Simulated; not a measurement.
# CH4ClGe radical: a spread of methods and bases

Aim: run CH4ClGe radical under a spread of inputs, and see what each costs and gives.

Program: an electronic-structure code, Gaussian basis. Level of theory: the settings change from run to run. These are calculated values, not measurements.

## Step 1: The relaxed structure

An earlier PBE0-D4 in a triple-zeta def2 set relaxation fixed the geometry.

SMILES `[CH2][GeH2][Cl]`, 7 atoms, charge 0, spin multiplicity 2.

Atoms are counted from 1 here; the program's logs count them from 0.

Bond lengths: C1–Ge2 1.911 Å, C1–H4 1.084 Å, C1–H5 1.084 Å, Ge2–Cl3 2.170 Å, Ge2–H6 1.533 Å, Ge2–H7 1.533 Å. Angles: Ge2–C1–H4 121.7°, Ge2–C1–H5 121.7°, H4–C1–H5 116.5°, C1–Ge2–Cl3 108.2°, C1–Ge2–H6 112.1°, C1–Ge2–H7 112.1°, Cl3–Ge2–H6 105.8°, Cl3–Ge2–H7 105.9°, H6–Ge2–H7 112.4°.

Geometry (Å):

```xyz
7

C    -1.01916   -0.06795   -0.61748
Ge    0.54226   -0.11383    0.48264
Cl    1.98917    1.28073   -0.33709
H    -1.11842   -0.70147   -1.49139
H    -1.81227    0.65165   -0.44985
H     0.25626    0.36997    1.90899
H     1.22326   -1.48710    0.45839
```

## Step 2: RPA/def2-SVPD

File in.yaml:

```yaml
crystal:
  periodic: [false, false, false]
  atoms:
    - {symbol: C, position_ang: [-1.019157, -0.067948, -0.617480]}
    - {symbol: Ge, position_ang: [0.542265, -0.113828, 0.482640]}
    - {symbol: Cl, position_ang: [1.989168, 1.280729, -0.337085]}
    - {symbol: H, position_ang: [-1.118422, -0.701472, -1.491394]}
    - {symbol: H, position_ang: [-1.812269, 0.651648, -0.449854]}
    - {symbol: H, position_ang: [0.256257, 0.369972, 1.908986]}
    - {symbol: H, position_ang: [1.223260, -1.487101, 0.458387]}
basis:
  gaussian: {orbitals: def2-SVPD}
magnetization: {spin_polarized: true, initial_magnetization: 1}
hamiltonian: {xc: {name: PBE}}
correlation: {method: rpa}
```

On the command line:

```bash
$ dft run in.yaml --threads 4 --pin off --events-out ev --progress --plain --max-ram 10444MiB
```

Log:

```text
Functional definition: PBE
  name "PBE"
  cite "Perdew, Burke & Ernzerhof, Phys. Rev. Lett. 77, 3865 (1996) doi:10.1103/PhysRevLett.77.3865"
  parent pbe
  parameter kappa = 0.804
  parameter beta = 0.06672455060314922
  exchange = pbe_x(kappa = kappa, mu = beta*pi^2/3)
  correlation = pbe_c(beta = beta)
1129 factors; integrals over basis functions are off by at most 1.2e-3 eV
mean field evaluation 1: about -70109.4375 eV, gradient 3.5e1 eV
mean field evaluation 2: about -70109.4364 eV, gradient 3.5e1 eV
mean field evaluation 4: about -70114.7775 eV, gradient 9.6e0 eV
mean field evaluation 8: about -70115.4361 eV, gradient 4.0e-1 eV
mean field evaluation 16: about -70115.4370 eV, gradient 3.1e-4 eV
mean field -70115.43699147 eV, -2576.6947834864 hartree, gradient 5.3e-6 eV, S^2 0.753573; 0 other end points of the search recorded, 0 dependent functions left out
15 core orbitals not correlated: weight in the atoms' cores, before any rotation towards them, 1.000 or more for the frozen orbitals, at most 0.000 for the correlated occupied ones
reference -70058.27988316 eV, -2574.5942984985 hartree; 15, 14 occupied and 87, 88 virtual orbitals, 1129 factors
Total energy: -70080.55244370 eV, -2575.4128000015 hartree
```

It took 3 s on 4 threads of AMD EPYC 7B13, shared host; peak memory 0.32 GiB.

⟨S²⟩ 0.754.

## Step 3: revPBE0/x2c-TZVPPall

Set apart from the defaults: atoms shaken by 0.08 Å.

File in.yaml:

```yaml
crystal:
  periodic: [false, false, false]
  atoms:
    - {symbol: C, position_ang: [-1.159188, -0.029277, -0.583265]}
    - {symbol: Ge, position_ang: [0.581230, -0.118284, 0.633889]}
    - {symbol: Cl, position_ang: [1.807940, 1.241958, -0.326100]}
    - {symbol: H, position_ang: [-0.951064, -0.803012, -1.609314]}
    - {symbol: H, position_ang: [-1.773198, 0.690485, -0.466024]}
    - {symbol: H, position_ang: [0.281243, 0.401627, 1.870095]}
    - {symbol: H, position_ang: [1.066063, -1.499034, 0.464028]}
basis:
  gaussian: {orbitals: x2c-TZVPPall}
magnetization: {spin_polarized: true, initial_magnetization: 1}
hamiltonian: {xc: {name: revPBE0}}
output: {forces: true}
```

Same command.

Log, shortened:

```text
Functional definition: revPBE0
  name "revPBE0"
  cite "Zhang & Yang, Phys. Rev. Lett. 80, 890 (1998) doi:10.1103/PhysRevLett.80.890"
  cite "Adamo & Barone, J. Chem. Phys. 110, 6158 (1999) doi:10.1063/1.478522"
  cite "Perdew, Burke & Ernzerhof, Phys. Rev. Lett. 77, 3865 (1996) doi:10.1103/PhysRevLett.77.3865"
[...]
1142 factors; their error is unknown
[...]
mean field -70767.68471754 eV, -2600.6644453100 hartree, gradient 8.4e-5 eV, S^2 0.757442; 0 other end points of the search recorded, 0 dependent functions left out
[...]
reference -70767.68475255 eV, -2600.6644465966 hartree; 30, 29 occupied and 147, 148 virtual orbitals, 1142 factors
Total energy: -70767.68475255 eV, -2600.6644465966 hartree
Relativity: scalar
Atom 0 at    -1.159188    -0.029277    -0.583265 Å, force     7.671757    -7.999157    -2.104935 eV/Å
Atom 1 at     0.581230    -0.118284     0.633889 Å, force    -3.169789    -1.212514    -4.024364 eV/Å
Atom 2 at     1.807940     1.241958    -0.326100 Å, force     1.449751     1.176300    -0.779604 eV/Å
Atom 3 at    -0.951064    -0.803012    -1.609314 Å, force    -1.298337     2.859005     3.129284 eV/Å
Atom 4 at    -1.773198     0.690485    -0.466024 Å, force    -4.671999     4.907101     0.178219 eV/Å
Atom 5 at     0.281243     0.401627     1.870095 Å, force    -0.562780     1.135564     3.454695 eV/Å
Atom 6 at     1.066063    -1.499034     0.464028 Å, force     0.581397    -0.866298     0.146705 eV/Å
Dipole moment:    -0.123256    -0.195870     0.207150 e Å
```

Run time: 3.8 s. Hardware: 4 threads of AMD EPYC 7B13, shared host; peak memory 0.56 GiB.

Largest force 11.282 eV/Å, dipole 1.49 D, ⟨S²⟩ 0.757.

## Step 4: wB97M-V/aug-cc-pVTZ

This run has atoms shaken by 0.08 Å, finite nuclei, a point charge of 0.50 e beside it.

File in.yaml:

```yaml
crystal:
  periodic: [false, false, false]
  atoms:
    - {symbol: C, position_ang: [-0.967444, -0.162655, -0.608720]}
    - {symbol: Ge, position_ang: [0.534888, -0.063481, 0.430602]}
    - {symbol: Cl, position_ang: [1.910387, 1.139150, -0.412718]}
    - {symbol: H, position_ang: [-1.198571, -0.755009, -1.527172]}
    - {symbol: H, position_ang: [-1.754975, 0.525133, -0.404167]}
    - {symbol: H, position_ang: [0.214671, 0.233127, 1.868374]}
    - {symbol: H, position_ang: [1.213741, -1.456498, 0.471450]}
basis:
  gaussian: {orbitals: aug-cc-pVTZ, nuclear_model: gaussian, point_charges: [{charge: 0.50, position_ang: [5.105, 0.588, -0.989]}]}
magnetization: {spin_polarized: true, initial_magnetization: 1}
hamiltonian: {xc: {name: wB97M-V}}
output: {forces: true}
```

Same command.

Log, shortened:

```text
Functional definition: wB97M-V
  name "wB97M-V"
  cite "Mardirossian & Head-Gordon, J. Chem. Phys. 144, 214110 (2016) doi:10.1063/1.4952647"
  cite "Becke, J. Chem. Phys. 107, 8554 (1997) doi:10.1063/1.475007"
  cite "Vydrov & Van Voorhis, J. Chem. Phys. 133, 244103 (2010) doi:10.1063/1.3521275"
  # Of w^i u^j: cxij and so on, Table III.
[...]
  gx(w, u) = 1 - cx + cx01*u + cx10*w
  gss(w, u) = css00 + css04*u^4 + css10*w + css20*w^2 + css43*w^4*u^3
  gos(w, u) = cos00 + cos10*w + (cos20 + cos21*u)*w^2 + (cos60 + cos61*u)*w^6
[...]
      + integral(e_c_pw_mod_opposite_spin*gos(b97_w_opposite, b97_u_opposite)) + vv10(b, c)
1278 factors; their error is unknown
408 factors; integrals over basis functions are off by at most 2.8e-5 eV
[...]
mean field -70139.38377284 eV, -2577.5748114701 hartree, gradient 8.1e-5 eV, S^2 0.753327; 0 other end points of the search recorded, 0 dependent functions left out
[...]
reference -70139.38384453 eV, -2577.5748141045 hartree; 30, 29 occupied and 217, 218 virtual orbitals, 1278 factors
Total energy: -70139.38384453 eV, -2577.5748141045 hartree
Atom 0 at    -0.967444    -0.162655    -0.608720 Å, force    -1.848971    -0.437104    -2.115135 eV/Å
Atom 1 at     0.534888    -0.063481     0.430602 Å, force    -0.740180    -3.685880     2.078028 eV/Å
Atom 2 at     1.910387     1.139150    -0.412718 Å, force     2.636376     2.491254    -1.443870 eV/Å
Atom 3 at    -1.198571    -0.755009    -1.527172 Å, force     0.675001     0.393131     1.024267 eV/Å
Atom 4 at    -1.754975     0.525133    -0.404167 Å, force    -0.550257     0.410241     0.191083 eV/Å
Atom 5 at     0.214671     0.233127     1.868374 Å, force    -0.033659     0.586386     0.302312 eV/Å
Atom 6 at     1.213741    -1.456498     0.471450 Å, force    -0.012113     0.229392    -0.064870 eV/Å
Dipole moment:    -0.555135    -0.103444     0.072949 e Å
```

It took 17 s on 4 threads of AMD EPYC 7B13, shared host; peak memory 1.3 GiB.

Largest force 4.296 eV/Å, dipole 2.73 D, ⟨S²⟩ 0.753.

## Step 5: PBE0-DH/cc-pVTZ-DK

Options: density fitting with cc-pVTZ-jkfit, high accuracy.

File in.yaml:

```yaml
crystal:
  periodic: [false, false, false]
  atoms:
    - {symbol: C, position_ang: [-1.019157, -0.067948, -0.617480]}
    - {symbol: Ge, position_ang: [0.542265, -0.113828, 0.482640]}
    - {symbol: Cl, position_ang: [1.989168, 1.280729, -0.337085]}
    - {symbol: H, position_ang: [-1.118422, -0.701472, -1.491394]}
    - {symbol: H, position_ang: [-1.812269, 0.651648, -0.449854]}
    - {symbol: H, position_ang: [0.256257, 0.369972, 1.908986]}
    - {symbol: H, position_ang: [1.223260, -1.487101, 0.458387]}
basis:
  gaussian: {orbitals: cc-pVTZ-DK, fitting: {mean_field: cc-pVTZ-jkfit}}
magnetization: {spin_polarized: true, initial_magnetization: 1}
hamiltonian: {xc: {name: PBE0-DH}}
accuracy: high
output: {forces: true}
```

The command is unchanged.

Log, shortened:

```text
Functional definition: PBE0-DH
  name "PBE0-DH"
  cite "Brémond & Adamo, J. Chem. Phys. 135, 024106 (2011) doi:10.1063/1.3604569"
  cite "Perdew, Burke & Ernzerhof, Phys. Rev. Lett. 77, 3865 (1996) doi:10.1103/PhysRevLett.77.3865"
[...]
527 factors; integrals over basis functions are off by at most 7.3e-1 eV
[...]
mean field -70757.07621751 eV, -2600.2745901245 hartree, gradient 7.5e-8 eV, S^2 0.756534; 0 other end points of the search recorded, 0 dependent functions left out
15 core orbitals not correlated: weight in the atoms' cores, before any rotation towards them, 1.000 or more for the frozen orbitals, at most 0.000 for the correlated occupied ones
reference -70757.07621933 eV, -2600.2745901915 hartree; 15, 14 occupied and 133, 134 virtual orbitals, 527 factors
second order -18.02908755 eV of doubles, -0.00000000 eV of singles
[...]
Total energy: -70759.32985527 eV, -2600.3574097849 hartree
Relativity: scalar
Atom 0 at    -1.019157    -0.067948    -0.617480 Å, force     0.050546     0.003297     0.029611 eV/Å
Atom 1 at     0.542265    -0.113828     0.482640 Å, force    -0.043558    -0.052880     0.038879 eV/Å
Atom 2 at     1.989168     1.280729    -0.337085 Å, force    -0.113954    -0.116548     0.072949 eV/Å
Atom 3 at    -1.118422    -0.701472    -1.491394 Å, force     0.033612     0.089414     0.134640 eV/Å
Atom 4 at    -1.812269     0.651648    -0.449854 Å, force     0.130584    -0.100387    -0.011086 eV/Å
Atom 5 at     0.256257     0.369972     1.908986 Å, force     0.059675    -0.080995    -0.265021 eV/Å
Atom 6 at     1.223260    -1.487101     0.458387 Å, force    -0.116904     0.258099     0.000028 eV/Å
Dipole moment:    -0.417958    -0.278280     0.077183 e Å
```

It took 16 s on 4 threads of AMD EPYC 7B13, shared host; peak memory 0.55 GiB.

Largest force 0.283 eV/Å, dipole 2.44 D, ⟨S²⟩ 0.757.

## Step 6: CAM-B3LYP/6-31G*

Set apart from the defaults: charge +1, multiplicity 1, atoms shaken by 0.15 Å, D3(BJ) dispersion.

File in.yaml:

```yaml
crystal:
  periodic: [false, false, false]
  atoms:
    - {symbol: C, position_ang: [-1.036450, -0.086098, -0.671049]}
    - {symbol: Ge, position_ang: [0.511248, -0.276693, 0.337298]}
    - {symbol: Cl, position_ang: [2.084749, 1.495845, -0.504810]}
    - {symbol: H, position_ang: [-1.192672, -0.534588, -1.408645]}
    - {symbol: H, position_ang: [-1.838171, 0.569873, -0.381666]}
    - {symbol: H, position_ang: [0.342468, 0.348511, 1.933341]}
    - {symbol: H, position_ang: [1.449612, -1.383310, 0.501776]}
basis:
  gaussian: {orbitals: "6-31G*"}
total_charge: 1
hamiltonian: {xc: {name: CAM-B3LYP}, dispersion: d3bj}
```

Same command.

Log, shortened:

```text
Functional definition: CAM-B3LYP
  name "CAM-B3LYP"
  cite "Yanai, Tew & Handy, Chem. Phys. Lett. 393, 51 (2004) doi:10.1016/j.cplett.2004.06.011"
  cite "Iikura, Tsuneda, Yanai & Hirao, J. Chem. Phys. 115, 3540 (2001) doi:10.1063/1.1383587"
  cite "Becke, Phys. Rev. A 38, 3098 (1988) doi:10.1103/PhysRevA.38.3098"
  cite "Lee, Yang & Parr, Phys. Rev. B 37, 785 (1988) doi:10.1103/PhysRevB.37.785"
  cite "Vosko, Wilk & Nusair, Can. J. Phys. 58, 1200 (1980) doi:10.1139/p80-159"
[...]
  # Exact exchange under (alpha + beta erf(omega r))/r, Becke's under what is left of 1/r.
[...]
745 factors; integrals over basis functions are off by at most 4.6e-4 eV
236 factors; integrals over basis functions are off by at most 1.1e-5 eV
[...]
mean field -70124.79312576 eV, -2577.0386150799 hartree, gradient 3.0e-5 eV, S^2 0.000000; 0 other end points of the search recorded, 0 dependent functions left out
reference -70124.79323832 eV, -2577.0386192163 hartree; 29, 29 occupied and 48, 48 virtual orbitals, 745 factors
Total energy: -70124.90928289 eV, -2577.0428837754 hartree
```

It took 1.2 s on 4 threads of AMD EPYC 7B13, shared host.

(Continued in part 2 of 2.)
